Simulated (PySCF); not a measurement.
# Ir, Ir⁺, Ir²⁺, Ir³⁺: ionisation energies in aug-cc-pwCVDZ-PP with ECP60, part 3 of 4

Aim: the ionisation energy of iridium from differences of total energies, at each level of theory, and how far each lands from the tabulated value where there is one.

PySCF 2.14.0; aug-cc-pwCVDZ-PP with ECP60, a scalar-relativistic core potential. The scripts are equivalent inputs of a driver's runs. The steps go on from the part before.

### 6 Ir²⁺: the ladder of methods

**UHF**

The input, input.py:

```python
from pyscf import gto, scf, dft, mp, cc
import basis_set_exchange as bse
txt = bse.get_basis("aug-cc-pwCVDZ-PP", elements=["Ir"], fmt="nwchem", header=False)
cut = txt.index("\nECP")
mol = gto.M(atom="Ir 0 0 0", charge=2, spin=3, symmetry="D2h",
            basis=gto.basis.parse(txt[:cut]),
            ecp={"Ir": gto.basis.parse_ecp(txt[cut:])})
mf = scf.UHF(mol)
mf.irrep_nelec = {'Ag': (3, 2), 'B1g': (1, 1), 'B2g': (1, 0), 'B3g': (1, 0), 'B1u': (1, 1), 'B2u': (1, 1), 'B3u': (1, 1)}
mf.kernel()
```

Output:

```text
damping factor = 0
level_shift factor = 0
DIIS = <class 'pyscf.scf.diis.CDIIS'>
diis_start_cycle = 1
diis_space = 10
diis_damp = 0
SCF conv_tol = 1e-09
SCF conv_tol_grad = None
number electrons alpha = 9  beta = 6
cycle= 1 E= -102.76453181194  delta_E= -0.00627  |g|= 0.0266  |ddm|= 0.0371
cycle= 2 E= -102.764721943744  delta_E= -0.00019  |g|= 0.00524  |ddm|= 0.00738
cycle= 3 E= -102.76473174747  delta_E= -9.8e-06  |g|= 0.000692  |ddm|= 0.00306
cycle= 4 E= -102.764732118469  delta_E= -3.71e-07  |g|= 0.000248  |ddm|= 0.000726
cycle= 5 E= -102.764732167032  delta_E= -4.86e-08  |g|= 2.36e-05  |ddm|= 0.000341
cycle= 6 E= -102.764732167344  delta_E= -3.12e-10  |g|= 2.11e-06  |ddm|= 3.79e-05
converged SCF energy = -102.764732167344  <S^2> = 3.754047  2S+1 = 4.002023
```

It took 0.39 s on 1 thread of Neoverse-V2, shared host, the integrals not counted.

The occupied shells:

```tsv
shell	electrons	mean orbital energy (eV)	spread (eV)	rms radius (bohr)
5s α	1	-134.36	0	1.06
5s β	1	-129.97	0	1.06
5p α	3	-87.662	0	1.22
5p β	3	-81.516	0	1.22
5d α	5	-31.227	1.056	1.74
5d β	2	-28.726	0	1.74
```

⟨S²⟩ = 3.754, ⟨L²⟩ = 12.04.

Energies and moments cover only the electrons outside the core potential. Spin-orbit coupling, absent here, splits the open shell strongly.

**LDA**

input.py, as changed from the run before:

```diff
@@ -7,3 +7,3 @@
             ecp={"Ir": gto.basis.parse_ecp(txt[cut:])})
-mf = scf.UHF(mol)
+mf = dft.UKS(mol, xc="LDA,VWN")
 mf.irrep_nelec = {'Ag': (3, 2), 'B1g': (1, 1), 'B2g': (1, 0), 'B3g': (1, 0), 'B1u': (1, 1), 'B2u': (1, 1), 'B3u': (1, 1)}
```

Output:

```text
damping factor = 0
level_shift factor = 0
DIIS = <class 'pyscf.scf.diis.CDIIS'>
diis_start_cycle = 1
diis_space = 10
diis_damp = 0
SCF conv_tol = 1e-09
SCF conv_tol_grad = None
number electrons alpha = 9  beta = 6
XC functionals = LDA,VWN
    P. A. M. Dirac.,  Math. Proc. Cambridge Philos. Soc. 26, 376 (1930)
    F. Bloch.,  Z. Phys. 57, 545 (1929)
    S. H. Vosko, L. Wilk, and M. Nusair.,  Can. J. Phys. 58, 1200 (1980)
cycle= 1 E= -103.205461664281  delta_E= -0.00785  |g|= 0.0644  |ddm|= 0.216
cycle= 2 E= -103.205879860768  delta_E= -0.000418  |g|= 0.0576  |ddm|= 0.102
cycle= 3 E= -103.206881223195  delta_E= -0.001  |g|= 0.00148  |ddm|= 0.0483
cycle= 4 E= -103.206882051458  delta_E= -8.28e-07  |g|= 2.3e-05  |ddm|= 0.0012
cycle= 5 E= -103.206882051691  delta_E= -2.33e-10  |g|= 5.74e-07  |ddm|= 2.56e-05
converged SCF energy = -103.206882051691  <S^2> = 3.7505642  2S+1 = 4.0002821
```

Time after the integrals: 0.55 s (1 thread of Neoverse-V2, shared host).

**PBE**

input.py, as changed from the run before:

```diff
@@ -7,3 +7,3 @@
             ecp={"Ir": gto.basis.parse_ecp(txt[cut:])})
-mf = dft.UKS(mol, xc="LDA,VWN")
+mf = dft.UKS(mol, xc="PBE")
 mf.irrep_nelec = {'Ag': (3, 2), 'B1g': (1, 1), 'B2g': (1, 0), 'B3g': (1, 0), 'B1u': (1, 1), 'B2u': (1, 1), 'B3u': (1, 1)}
```

Output:

```text
damping factor = 0
level_shift factor = 0
DIIS = <class 'pyscf.scf.diis.CDIIS'>
diis_start_cycle = 1
diis_space = 10
diis_damp = 0
SCF conv_tol = 1e-09
SCF conv_tol_grad = None
number electrons alpha = 9  beta = 6
XC functionals = PBE
    J. P. Perdew, K. Burke, and M. Ernzerhof.,  Phys. Rev. Lett. 77, 3865 (1996)
    J. P. Perdew, K. Burke, and M. Ernzerhof.,  Phys. Rev. Lett. 78, 1396 (1997)
    J. P. Perdew, K. Burke, and M. Ernzerhof.,  Phys. Rev. Lett. 77, 3865 (1996)
    J. P. Perdew, K. Burke, and M. Ernzerhof.,  Phys. Rev. Lett. 78, 1396 (1997)
cycle= 1 E= -103.450599092215  delta_E= -0.00749  |g|= 0.0206  |ddm|= 0.222
cycle= 2 E= -103.450664411596  delta_E= -6.53e-05  |g|= 0.0194  |ddm|= 0.0318
cycle= 3 E= -103.450781682313  delta_E= -0.000117  |g|= 0.00097  |ddm|= 0.0157
cycle= 4 E= -103.450782056219  delta_E= -3.74e-07  |g|= 2.82e-05  |ddm|= 0.000793
cycle= 5 E= -103.450782056613  delta_E= -3.95e-10  |g|= 5.4e-07  |ddm|= 3.14e-05
converged SCF energy = -103.450782056613  <S^2> = 3.7507676  2S+1 = 4.0003838
```

Time after the integrals: 0.79 s (1 thread of Neoverse-V2, shared host).

**PBE0**

input.py, as changed from the run before:

```diff
@@ -7,3 +7,3 @@
             ecp={"Ir": gto.basis.parse_ecp(txt[cut:])})
-mf = dft.UKS(mol, xc="PBE")
+mf = dft.UKS(mol, xc="PBE0")
 mf.irrep_nelec = {'Ag': (3, 2), 'B1g': (1, 1), 'B2g': (1, 0), 'B3g': (1, 0), 'B1u': (1, 1), 'B2u': (1, 1), 'B3u': (1, 1)}
```

Output:

```text
damping factor = 0
level_shift factor = 0
DIIS = <class 'pyscf.scf.diis.CDIIS'>
diis_start_cycle = 1
diis_space = 10
diis_damp = 0
SCF conv_tol = 1e-09
SCF conv_tol_grad = None
number electrons alpha = 9  beta = 6
XC functionals = PBE0
    C. Adamo and V. Barone.,  J. Chem. Phys. 110, 6158 (1999)
    M. Ernzerhof and G. E. Scuseria.,  J. Chem. Phys. 110, 5029 (1999)
cycle= 1 E= -103.427543694678  delta_E= -0.00475  |g|= 0.0102  |ddm|= 0.149
cycle= 2 E= -103.427570665521  delta_E= -2.7e-05  |g|= 0.00497  |ddm|= 0.0139
cycle= 3 E= -103.427577600594  delta_E= -6.94e-06  |g|= 0.00093  |ddm|= 0.00517
cycle= 4 E= -103.427577885951  delta_E= -2.85e-07  |g|= 3.99e-05  |ddm|= 0.000868
cycle= 5 E= -103.427577887332  delta_E= -1.38e-09  |g|= 2.35e-06  |ddm|= 5.77e-05
cycle= 6 E= -103.427577887335  delta_E= -2.66e-12  |g|= 1.85e-07  |ddm|= 3.25e-06
converged SCF energy = -103.427577887335  <S^2> = 3.7512772  2S+1 = 4.0006386
```

Time after the integrals: 1.1 s (1 thread of Neoverse-V2, shared host).

**r2SCAN**

input.py, as changed from the run before:

```diff
@@ -7,3 +7,3 @@
             ecp={"Ir": gto.basis.parse_ecp(txt[cut:])})
-mf = dft.UKS(mol, xc="PBE0")
+mf = dft.UKS(mol, xc="R2SCAN")
 mf.irrep_nelec = {'Ag': (3, 2), 'B1g': (1, 1), 'B2g': (1, 0), 'B3g': (1, 0), 'B1u': (1, 1), 'B2u': (1, 1), 'B3u': (1, 1)}
```

Output:

```text
damping factor = 0
level_shift factor = 0
DIIS = <class 'pyscf.scf.diis.CDIIS'>
diis_start_cycle = 1
diis_space = 10
diis_damp = 0
SCF conv_tol = 1e-09
SCF conv_tol_grad = None
number electrons alpha = 9  beta = 6
XC functionals = R2SCAN
    J. W. Furness, A. D. Kaplan, J. Ning, J. P. Perdew, and J. Sun.,  J. Phys. Chem. Lett. 11, 8208-8215 (2020)
    J. W. Furness, A. D. Kaplan, J. Ning, J. P. Perdew, and J. Sun.,  J. Phys. Chem. Lett. 11, 9248-9248 (2020)
    J. W. Furness, A. D. Kaplan, J. Ning, J. P. Perdew, and J. Sun.,  J. Phys. Chem. Lett. 11, 8208-8215 (2020)
    J. W. Furness, A. D. Kaplan, J. Ning, J. P. Perdew, and J. Sun.,  J. Phys. Chem. Lett. 11, 9248-9248 (2020)
cycle= 1 E= -103.46996251946  delta_E= -0.00479  |g|= 0.00411  |ddm|= 0.161
cycle= 2 E= -103.469966209651  delta_E= -3.69e-06  |g|= 0.000624  |ddm|= 0.00296
cycle= 3 E= -103.469966275906  delta_E= -6.63e-08  |g|= 0.000478  |ddm|= 0.000931
cycle= 4 E= -103.469966342919  delta_E= -6.7e-08  |g|= 1.14e-05  |ddm|= 0.000413
cycle= 5 E= -103.469966343052  delta_E= -1.33e-10  |g|= 2.03e-06  |ddm|= 2.24e-05
converged SCF energy = -103.469966343052  <S^2> = 3.7520416  2S+1 = 4.0010207
```

It took 2 s on 1 thread of Neoverse-V2, shared host, the integrals not counted.

**r2SCANh**

input.py, as changed from the run before:

```diff
@@ -7,3 +7,3 @@
             ecp={"Ir": gto.basis.parse_ecp(txt[cut:])})
-mf = dft.UKS(mol, xc="R2SCAN")
+mf = dft.UKS(mol, xc="HYB_MGGA_XC_R2SCANH")
 mf.irrep_nelec = {'Ag': (3, 2), 'B1g': (1, 1), 'B2g': (1, 0), 'B3g': (1, 0), 'B1u': (1, 1), 'B2u': (1, 1), 'B3u': (1, 1)}
```

Output:

```text
damping factor = 0
level_shift factor = 0
DIIS = <class 'pyscf.scf.diis.CDIIS'>
diis_start_cycle = 1
diis_space = 10
diis_damp = 0
SCF conv_tol = 1e-09
SCF conv_tol_grad = None
number electrons alpha = 9  beta = 6
XC functionals = HYB_MGGA_XC_R2SCANH
    M. Bursch, H. Neugebauer, S. Ehlert, and S. Grimme.,  J. Chem. Phys. 156, 134105 (2022)
cycle= 1 E= -103.453888566557  delta_E= -0.00433  |g|= 0.00508  |ddm|= 0.143
cycle= 2 E= -103.453894840327  delta_E= -6.27e-06  |g|= 0.000348  |ddm|= 0.00275
cycle= 3 E= -103.453894896408  delta_E= -5.61e-08  |g|= 0.000102  |ddm|= 0.000381
cycle= 4 E= -103.453894899517  delta_E= -3.11e-09  |g|= 3.53e-05  |ddm|= 0.000123
cycle= 5 E= -103.453894899964  delta_E= -4.46e-10  |g|= 2.55e-06  |ddm|= 3.55e-05
converged SCF energy = -103.453894899964  <S^2> = 3.7521505  2S+1 = 4.0010751
```

Time after the integrals: 2.1 s (1 thread of Neoverse-V2, shared host).

**BHandHLYP**

input.py, as changed from the run before:

```diff
@@ -7,3 +7,3 @@
             ecp={"Ir": gto.basis.parse_ecp(txt[cut:])})
-mf = dft.UKS(mol, xc="HYB_MGGA_XC_R2SCANH")
+mf = dft.UKS(mol, xc="BHANDHLYP")
 mf.irrep_nelec = {'Ag': (3, 2), 'B1g': (1, 1), 'B2g': (1, 0), 'B3g': (1, 0), 'B1u': (1, 1), 'B2u': (1, 1), 'B3u': (1, 1)}
```

Output:

```text
damping factor = 0
level_shift factor = 0
DIIS = <class 'pyscf.scf.diis.CDIIS'>
diis_start_cycle = 1
diis_space = 10
diis_damp = 0
SCF conv_tol = 1e-09
SCF conv_tol_grad = None
number electrons alpha = 9  beta = 6
XC functionals = BHANDHLYP
    A. D. Becke.,  J. Chem. Phys. 98, 1372 (1993)
    Defined through Gaussian implementation.
cycle= 1 E= -103.332174093087  delta_E= -0.00406  |g|= 0.0119  |ddm|= 0.117
cycle= 2 E= -103.332213280077  delta_E= -3.92e-05  |g|= 0.00158  |ddm|= 0.0105
cycle= 3 E= -103.33221416894  delta_E= -8.89e-07  |g|= 0.000524  |ddm|= 0.00167
cycle= 4 E= -103.332214252123  delta_E= -8.32e-08  |g|= 7.18e-05  |ddm|= 0.000508
cycle= 5 E= -103.332214255375  delta_E= -3.25e-09  |g|= 4.99e-06  |ddm|= 8.94e-05
cycle= 6 E= -103.332214255393  delta_E= -1.84e-11  |g|= 5.82e-07  |ddm|= 8.93e-06
converged SCF energy = -103.332214255393  <S^2> = 3.7520513  2S+1 = 4.0010255
```

Time after the integrals: 1.1 s (1 thread of Neoverse-V2, shared host).

**BLYP**

input.py, as changed from the run before:

```diff
@@ -7,3 +7,3 @@
             ecp={"Ir": gto.basis.parse_ecp(txt[cut:])})
-mf = dft.UKS(mol, xc="BHANDHLYP")
+mf = dft.UKS(mol, xc="BLYP")
 mf.irrep_nelec = {'Ag': (3, 2), 'B1g': (1, 1), 'B2g': (1, 0), 'B3g': (1, 0), 'B1u': (1, 1), 'B2u': (1, 1), 'B3u': (1, 1)}
```

Output:

```text
damping factor = 0
level_shift factor = 0
DIIS = <class 'pyscf.scf.diis.CDIIS'>
diis_start_cycle = 1
diis_space = 10
diis_damp = 0
SCF conv_tol = 1e-09
SCF conv_tol_grad = None
number electrons alpha = 9  beta = 6
XC functionals = BLYP
    A. D. Becke.,  Phys. Rev. A 38, 3098 (1988)
    C. Lee, W. Yang, and R. G. Parr.,  Phys. Rev. B 37, 785 (1988)
    B. Miehlich, A. Savin, H. Stoll, and H. Preuss.,  Chem. Phys. Lett. 157, 200 (1989)
cycle= 1 E= -103.407619125794  delta_E= -0.00877  |g|= 0.0237  |ddm|= 0.263
cycle= 2 E= -103.407701923001  delta_E= -8.28e-05  |g|= 0.0234  |ddm|= 0.0361
cycle= 3 E= -103.407874691835  delta_E= -0.000173  |g|= 0.00131  |ddm|= 0.0185
cycle= 4 E= -103.407875403261  delta_E= -7.11e-07  |g|= 1.82e-05  |ddm|= 0.00105
cycle= 5 E= -103.407875403414  delta_E= -1.54e-10  |g|= 8.83e-07  |ddm|= 2.06e-05
converged SCF energy = -103.407875403414  <S^2> = 3.7509203  2S+1 = 4.0004601
```

It took 0.8 s on 1 thread of Neoverse-V2, shared host, the integrals not counted.

**wB97X**

input.py, as changed from the run before:

```diff
@@ -7,3 +7,3 @@
             ecp={"Ir": gto.basis.parse_ecp(txt[cut:])})
-mf = dft.UKS(mol, xc="BLYP")
+mf = dft.UKS(mol, xc="WB97X")
 mf.irrep_nelec = {'Ag': (3, 2), 'B1g': (1, 1), 'B2g': (1, 0), 'B3g': (1, 0), 'B1u': (1, 1), 'B2u': (1, 1), 'B3u': (1, 1)}
```

Output:

```text
damping factor = 0
level_shift factor = 0
DIIS = <class 'pyscf.scf.diis.CDIIS'>
diis_start_cycle = 1
diis_space = 10
diis_damp = 0
SCF conv_tol = 1e-09
SCF conv_tol_grad = None
number electrons alpha = 9  beta = 6
XC functionals = WB97X
    J.-D. Chai and M. Head-Gordon.,  J. Chem. Phys. 128, 084106 (2008)
cycle= 1 E= -103.447683902542  delta_E= -0.00413  |g|= 0.0116  |ddm|= 0.18
cycle= 2 E= -103.447727180446  delta_E= -4.33e-05  |g|= 0.00297  |ddm|= 0.00998
cycle= 3 E= -103.447729051575  delta_E= -1.87e-06  |g|= 0.000993  |ddm|= 0.00422
cycle= 4 E= -103.447729329172  delta_E= -2.78e-07  |g|= 4.81e-05  |ddm|= 0.000921
cycle= 5 E= -103.447729330806  delta_E= -1.63e-09  |g|= 4.47e-06  |ddm|= 7.93e-05
cycle= 6 E= -103.447729330834  delta_E= -2.76e-11  |g|= 1.15e-06  |ddm|= 8.69e-06
converged SCF energy = -103.447729330834  <S^2> = 3.7518259  2S+1 = 4.0009128
```

It took 1.4 s on 1 thread of Neoverse-V2, shared host, the integrals not counted.

### 7 Ir²⁺, continued

**MP2 (valence)**

input.py: that of step 6 with these lines changed.

```diff
@@ -7,4 +7,5 @@
             ecp={"Ir": gto.basis.parse_ecp(txt[cut:])})
-mf = dft.UKS(mol, xc="WB97X")
+mf = scf.UHF(mol)
 mf.irrep_nelec = {'Ag': (3, 2), 'B1g': (1, 1), 'B2g': (1, 0), 'B3g': (1, 0), 'B1u': (1, 1), 'B2u': (1, 1), 'B3u': (1, 1)}
 mf.kernel()
+mp.UMP2(mf, frozen=4).kernel()
```

No log was kept for this step.

Time after the integrals: 0.14 s (1 thread of Neoverse-V2, shared host).

With 7 electrons correlated, the MP2 correlation energy is -0.13042 hartree (-0.05473 same spin, -0.07569 opposite spin); the SCS form gives -0.10907. Largest pairs of shells: 5d-5d -0.1304.

**MP2 (valence and next inner shell)**

input.py, as changed from the run before:

```diff
@@ -10,2 +10,2 @@
 mf.kernel()
-mp.UMP2(mf, frozen=4).kernel()
+mp.UMP2(mf, frozen=0).kernel()
```

The driver printed no log here.

It took 0.21 s on 1 thread of Neoverse-V2, shared host, the integrals not counted.

With 15 electrons correlated, the MP2 correlation energy is -0.35475 hartree (-0.11420 same spin, -0.24055 opposite spin); the SCS form gives -0.32673. Largest pairs of shells: 5d-5d -0.1304, 5p-5d -0.1287, 5p-5p -0.0530, 5s-5p -0.0234, 5s-5d -0.0150.

[end of part 3 of 4]
